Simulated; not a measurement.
**KF: candidate structures**

Which of 2 starting structures gives the lowest energy for KF? Each is relaxed alike.

Computed with an electronic-structure code (DFT PBE, scalar-relativistic, plane waves, PAW, unless a step's input says otherwise).

### 1 Starting point

Symmetry: Fm-3m, No. 225, cubic system. Conventional cell: a = 5.309 Å, b = 5.309 Å, c = 5.309 Å, α = 90.00°, β = 90.00°, γ = 90.00°. K (site symmetry m-3m) is surrounded by 6 F at 2.65 Å. F (site symmetry m-3m) is surrounded by 6 K at 2.65 Å.

As a file:

```cif
data_structure
_symmetry_space_group_name_H-M 'Fm-3m'
_symmetry_Int_Tables_number 225
_cell_length_a 5.3088
_cell_length_b 5.3088
_cell_length_c 5.3088
_cell_angle_alpha 90.000
_cell_angle_beta 90.000
_cell_angle_gamma 90.000
_cell_volume 149.62
loop_
_atom_site_label
_atom_site_type_symbol
_atom_site_symmetry_multiplicity
_atom_site_Wyckoff_symbol
_atom_site_fract_x
_atom_site_fract_y
_atom_site_fract_z
_atom_site_occupancy
K1 K 4 a 0.00000 0.00000 0.00000 1
F1 F 4 b 0.50000 0.00000 0.00000 1
```

This is candidate A: structure listed in a database for this formula (Fm-3m, No. 225).

### 2 Probe: one point at the start (candidate A)

Contents of input.yaml:

```yaml
crystal:
  lattice:
    - [0.0, 2.654413405, 2.654413405]
    - [2.654413405, 0.0, 2.654413405]
    - [2.654413405, 2.654413405, 0.0]
  atoms:
    - { symbol: K, position: [0.0, 0.0, 0.0] }
    - { symbol: F, position: [0.5, 0.5, 0.5] }
basis:
  ecutwfc: 420
kpoints:
  mp_grid: { grid: [6, 6, 6] }
hamiltonian:
  xc: pbe
scf:
  occupations: { method: gaussian, width: 0.1 }
  lower_state_search: "off"
output:
  forces: true
  stress: true
  eigenvalues: true
```

Started as:

```console
$ dft run input.yaml --threads 1 --pin off --max-ram 2560MiB --backend cpu --events-out ev --progress --plain --runs-dir out
```

Output, cut to the lines that bear on the results:

```text
[...]
SCF converged after 7 iterations
Free energy (F): -2348.787893 eV
[...]
E sigma→0 (E₀):  -2348.787893 eV
Fermi energy:    4.743100 eV
[...]
--- Forces (eV/Å), atoms counted from 1 ---
  atom   1  K     -0.00000000    -0.00000000     0.00000000
  atom   2  F      0.00000000    -0.00000000    -0.00000000
[...]
--- Stress (GPa, compression-positive) ---
        2.108230       0.000000       0.000000
        0.000000       2.108230       0.000000
       -0.000000      -0.000000       2.108230
  P = ⅓ Tr σ = 2.1082 GPa (21.082 kbar)
--- Band table (eV; the first three rows and the last of 16) ---
  k-point 0: bands = ["-24.4701", "-17.0646", "-7.7057", "-7.7057", "-7.7057", "1.5989", "1.5989", "1.5989", "7.8856", "12.3296", "12.3296", "12.3296"]
[...]
```

Hardware: 1 thread of Arm Neoverse V1, shared host; peak memory 0.26 GiB.

From the probe: pressure 2.1 GPa, largest force 0.00 eV/Å, gap on this mesh 6.29 eV. The gap decides the next run's mesh: 8×8×8 points and a smearing of 0.02 eV.

(Part 1 of 3 ends here.)
